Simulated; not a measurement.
# SiGeHF (singlet): correlated methods under varied settings at distance Ge2–Si3 = 3.608 Å

What do other methods and options give for SiGeHF (singlet) at this geometry, and how long do they take?

Program: an electronic-structure code, Gaussian basis. Level of theory: the settings change from run to run. These are calculated values, not measurements.

50 further runs of the same task are left out: 2 for a mislabelled method, 1 for a known fault of the program, 44 that didn't finish, 3 set aside as unsound or not needed.

## (1) The geometry

The geometry derives from a PBE0/def2-TZVP stationary point (not a proven minimum). One bond is set to the value named and the two fragments are kept rigid. No spin-orbit coupling is included. The filled d shell of Ge may be among the frozen orbitals whatever the setting's name suggests; the logs give the count.

4 atoms, charge 0, spin multiplicity 1.

Atoms are counted from 1 here; the program's logs count them from 0.

Bond lengths: F1–Si3 1.604 Å, Si3–H4 1.490 Å. Angles: F1–Si3–H4 107.5°.

## (2) HF/cc-pVDZ

in.yaml reads:

```yaml
crystal:
  periodic: [false, false, false]
  atoms:
    - {symbol: F, position_ang: [0.000000, -0.390074, -3.147724]}
    - {symbol: Ge, position_ang: [0.000000, -0.172892, 1.598812]}
    - {symbol: Si, position_ang: [0.000000, 0.638652, -1.916733]}
    - {symbol: H, position_ang: [0.000000, 2.016755, -2.483864]}
basis:
  gaussian: {orbitals: cc-pVDZ}
magnetization: {spin_polarized: false}
hamiltonian: {xc: hf}
output: {forces: true, orbitals: {seedname: orbitals}}
```

Command:

```sh
$ dft run in.yaml --threads 1 --pin off --events-out ev --progress --plain --max-ram 2393MiB
```

The log of the run:

```text
Functional definition: HF
  name "HF"
  cite "Fock, Z. Phys. 61, 126 (1930) doi:10.1007/BF01340294"
  parent pbe
  exchange = exact_x
  correlation = 0
686 factors; integrals over basis functions are off by at most 1.1e-3 eV
mean field evaluation 1: about -67049.8983 eV, gradient 2.8e1 eV
mean field evaluation 2: about -67049.9026 eV, gradient 2.8e1 eV
mean field evaluation 4: about -67053.4372 eV, gradient 3.9e0 eV
mean field evaluation 8: about -67053.8367 eV, gradient 3.1e-1 eV
mean field evaluation 16: about -67053.8079 eV, gradient 2.9e-1 eV
mean field evaluation 32: about -67052.3617 eV, gradient 7.5e0 eV
mean field evaluation 64: about -67052.8061 eV, gradient 6.1e-2 eV
mean field evaluation 96: about -67053.7752 eV, gradient 1.8e-2 eV
mean field evaluation 128: about -67053.8380 eV, gradient 6.5e-2 eV
mean field -67053.83820671 eV, -2464.1831033727 hartree, gradient 8.3e-6 eV, S^2 0.000000; 4 other end points of the search recorded, 0 dependent functions left out
the calculation of the forces begins
reference -67053.83820671 eV, -2464.1831033727 hartree; 28, 28 occupied and 36, 36 virtual orbitals, 686 factors
Total energy: -67053.83820671 eV, -2464.1831033727 hartree
Atom 0 at     0.000000    -0.390074    -3.147724 Å, force     0.000000    -0.257042    -1.266205 eV/Å
Atom 1 at     0.000000    -0.172892     1.598812 Å, force     0.000000     0.098647    -0.485750 eV/Å
Atom 2 at     0.000000     0.638652    -1.916733 Å, force    -0.000000    -0.074398     2.597750 eV/Å
Atom 3 at     0.000000     2.016755    -2.483864 Å, force     0.000000     0.232794    -0.845796 eV/Å
Dipole moment:    -0.000000     0.281086    -0.081961 e Å
```

Run time: 2.9 s. Hardware: 1 thread of Arm Neoverse V1, shared host.

## (3) CCSD(T)/cc-pVDZ

in.yaml: that of step 2 with these lines changed.

```diff
@@ -9,4 +9,4 @@
   gaussian: {orbitals: cc-pVDZ}
-magnetization: {spin_polarized: false}
-hamiltonian: {xc: hf}
-output: {forces: true, orbitals: {seedname: orbitals}}
+magnetization: {spin_polarized: true, initial_magnetization: 0}
+hamiltonian: {xc: {name: PBE0}}
+correlation: {method: ccsd_t, electrons: valence, diis_vectors: 1}
```

Same command.

The log of the run, cut to the lines that bear on the results:

```text
Functional definition: PBE0
  name "PBE0"
  cite "Adamo & Barone, J. Chem. Phys. 110, 6158 (1999) doi:10.1063/1.478522"
  cite "Perdew, Burke & Ernzerhof, Phys. Rev. Lett. 77, 3865 (1996) doi:10.1103/PhysRevLett.77.3865"
  parent pbe
[...]
686 factors; integrals over basis functions are off by at most 1.1e-3 eV
[...]
mean field -67112.24178457 eV, -2466.3293952717 hartree, gradient 6.9e-9 eV, S^2 1.007410; 10 other end points of the search recorded, 0 dependent functions left out
15 core orbitals not correlated: weight in the atoms' cores, before any rotation towards them, 1.000 or more for the frozen orbitals, at most 0.000 for the correlated occupied ones
reference -67054.30482398 eV, -2464.2002512410 hartree; 13, 13 occupied and 36, 36 virtual orbitals, 686 factors
second order -9.44894776 eV of doubles, -0.49156591 eV of singles
cycle   1  -9.93106974 eV  change   -3.9e-3 eV  update   1.2e-1
[...]
cycle  81  -10.59382186 eV  change   -2.4e-6 eV  update   6.0e-6
perturbative correction -0.37419470 eV, -0.0137514016 hartree
WARN: the results are in doubt because among natural orbitals full CI differs from the method by +0.991 eV
Total energy: -67065.27284054 eV, -2464.6033184153 hartree
In doubt: among natural orbitals full CI differs from the method by +0.991 eV
```

It took 45 s on 1 thread of Arm Neoverse V1, shared host.

From the report: ⟨S²⟩ of the determinant 1.007 (pure singlet: 0.00); correlation -10.9680 eV; T1 0.029; largest double amplitude 0.29. The determinant is far from a pure spin state, so its energy mixes those of several spin states (harmless only where they are near-degenerate, as at dissociation). The orbitals are Kohn-Sham ones, so correlation energy and T1 don't compare with those on Hartree-Fock orbitals. The program marks this result as in doubt; its last lines say why.

## (4) CISD/cc-pVDZ

in.yaml reads:

```yaml
crystal:
  periodic: [false, false, false]
  atoms:
    - {symbol: F, position_ang: [0.000000, -0.390074, -3.147724]}
    - {symbol: Ge, position_ang: [0.000000, -0.172892, 1.598812]}
    - {symbol: Si, position_ang: [0.000000, 0.638652, -1.916733]}
    - {symbol: H, position_ang: [0.000000, 2.016755, -2.483864]}
basis:
  gaussian: {orbitals: cc-pVDZ, point_charges: [{charge: 0.50, position_ang: [2.879, -0.109, -0.962]}]}
correlation: {active_space: {ras: {orbitals: [13, 0, 36], electrons: 26, max_holes: 2, max_particles: 2}, fixed_orbitals: true}}
scf: {lower_state_search: light}
```

Same command.

The log of the run:

```text
Functional definition: HF
  name "HF"
  cite "Fock, Z. Phys. 61, 126 (1930) doi:10.1007/BF01340294"
  parent pbe
  exchange = exact_x
  correlation = 0
686 factors; integrals over basis functions are off by at most 1.1e-3 eV
mean field evaluation 1: about -67046.8345 eV, gradient 3.2e1 eV
mean field evaluation 2: about -67046.8393 eV, gradient 3.2e1 eV
mean field evaluation 4: about -67053.0514 eV, gradient 6.2e0 eV
mean field evaluation 8: about -67053.9234 eV, gradient 2.5e-1 eV
mean field evaluation 16: about -67053.7536 eV, gradient 1.7e0 eV
mean field evaluation 32: about -67053.9150 eV, gradient 2.4e0 eV
mean field evaluation 64: about -67053.9291 eV, gradient 2.6e-4 eV
mean field -67053.92909953 eV, -2464.1864436222 hartree, gradient 1.6e-6 eV, S^2 0.000000; 8 other end points of the search recorded, 0 dependent functions left out
reference -67053.92909953 eV, -2464.1864436222 hartree; 28, 28 occupied and 36, 36 virtual orbitals, 686 factors
state -67063.01228275 eV, -2464.5202444486 hartree
Total energy: -67063.01228275 eV, -2464.5202444486 hartree
```

Wall time 30 s (1 thread of Arm Neoverse V1, shared host).

From the report: 318,241 determinants.

## (5) BCCD on UHF/6-31G

in.yaml reads:

```yaml
crystal:
  periodic: [false, false, false]
  atoms:
    - {symbol: F, position_ang: [0.000000, -0.390074, -3.147724]}
    - {symbol: Ge, position_ang: [0.000000, -0.172892, 1.598812]}
    - {symbol: Si, position_ang: [0.000000, 0.638652, -1.916733]}
    - {symbol: H, position_ang: [0.000000, 2.016755, -2.483864]}
basis:
  gaussian: {orbitals: 6-31G}
magnetization: {spin_polarized: true, initial_magnetization: 0}
correlation: {method: bccd, electrons: outside_noble_gas}
output: {forces: true}
```

Launched as before.

The log of the run, cut to the lines that bear on the results:

```text
Functional definition: HF
  name "HF"
  cite "Fock, Z. Phys. 61, 126 (1930) doi:10.1007/BF01340294"
  parent pbe
[...]
497 factors; integrals over basis functions are off by at most 5.7e-4 eV
[...]
mean field -67044.52136206 eV, -2463.8407156469 hartree, gradient 3.4e-10 eV, S^2 1.012468; 29 other end points of the search recorded, 0 dependent functions left out
determinant -67044.52136206 eV, -2463.8407156469 hartree, with singles and doubles -67050.30808047 eV, -2464.0533736261 hartree
determinant -67044.52056541 eV, -2463.8406863706 hartree, with singles and doubles -67050.30766528 eV, -2464.0533583681 hartree
determinant -67044.19933146 eV, -2463.8288812405 hartree, with singles and doubles -67049.58011670 eV, -2464.0266214509 hartree
determinant -67044.18172948 eV, -2463.8282343798 hartree, with singles and doubles -67049.54918654 eV, -2464.0254847887 hartree
[...]
reference -67044.52136206 eV, -2463.8407156469 hartree; 8, 8 occupied and 25, 25 virtual orbitals, 497 factors
second order -5.09640563 eV of doubles, -0.00000000 eV of singles
cycle   1  -5.95958630 eV  change    2.0e-2 eV  update   1.2e-2
[...]
cycle  14  -5.95147617 eV  change    1.0e-9 eV  update   1.3e-9
WARN: the results are in doubt because among natural orbitals full CI differs from the method by +0.936 eV
[...]
Total energy: -67050.47283823 eV, -2464.0594283622 hartree
Atom 0 at     0.000000    -0.390074    -3.147724 Å, force    -0.000000    -1.859470    -3.134896 eV/Å
Atom 1 at     0.000000    -0.172892     1.598812 Å, force    -0.000000     0.061874    -0.320623 eV/Å
Atom 2 at     0.000000     0.638652    -1.916733 Å, force     0.000000     0.909307     4.531210 eV/Å
Atom 3 at     0.000000     2.016755    -2.483864 Å, force     0.000000     0.888289    -1.075691 eV/Å
Dipole moment:     0.000000     0.356660    -0.097815 e Å
In doubt: among natural orbitals full CI differs from the method by +0.936 eV
```

Run time: 66 s. Hardware: 1 thread of Arm Neoverse V1, shared host.

From the report: ⟨S²⟩ of the determinant 1.012 (pure singlet: 0.00); correlation -5.9515 eV; largest double amplitude 0.59. The determinant is far from a pure spin state, so its energy mixes those of several spin states (harmless only where they are near-degenerate, as at dissociation). Mind the lines of doubt at the end of the log.

## (6) The runs in one table

 † marks a result that the program doubts.

```
                               level         correlated  functions  energy (eV)   time
                          HF/cc-pVDZ                            64  -67053.8382  2.9 s
CCSD(T)/cc-pVDZ (on PBE0 orbitals) †            valence         64  -67065.2728   45 s
CISD/cc-pVDZ (beside a point charge)            valence         64  -67063.0123   30 s
                 BCCD on UHF/6-31G †  outside noble gas         53  -67050.4728   66 s
```

## (7) Outcome

```
quantity                      value
    runs                          4
quickest          HF/cc-pVDZ, 2.9 s
 slowest  BCCD on UHF/6-31G †, 66 s
```

**Reading.** Total energies in different bases, with other cores or another treatment of relativity can't be set against each other. BCCD on UHF/6-31G † took 23 times as long as HF/cc-pVDZ; the jobs differ in more than the method.
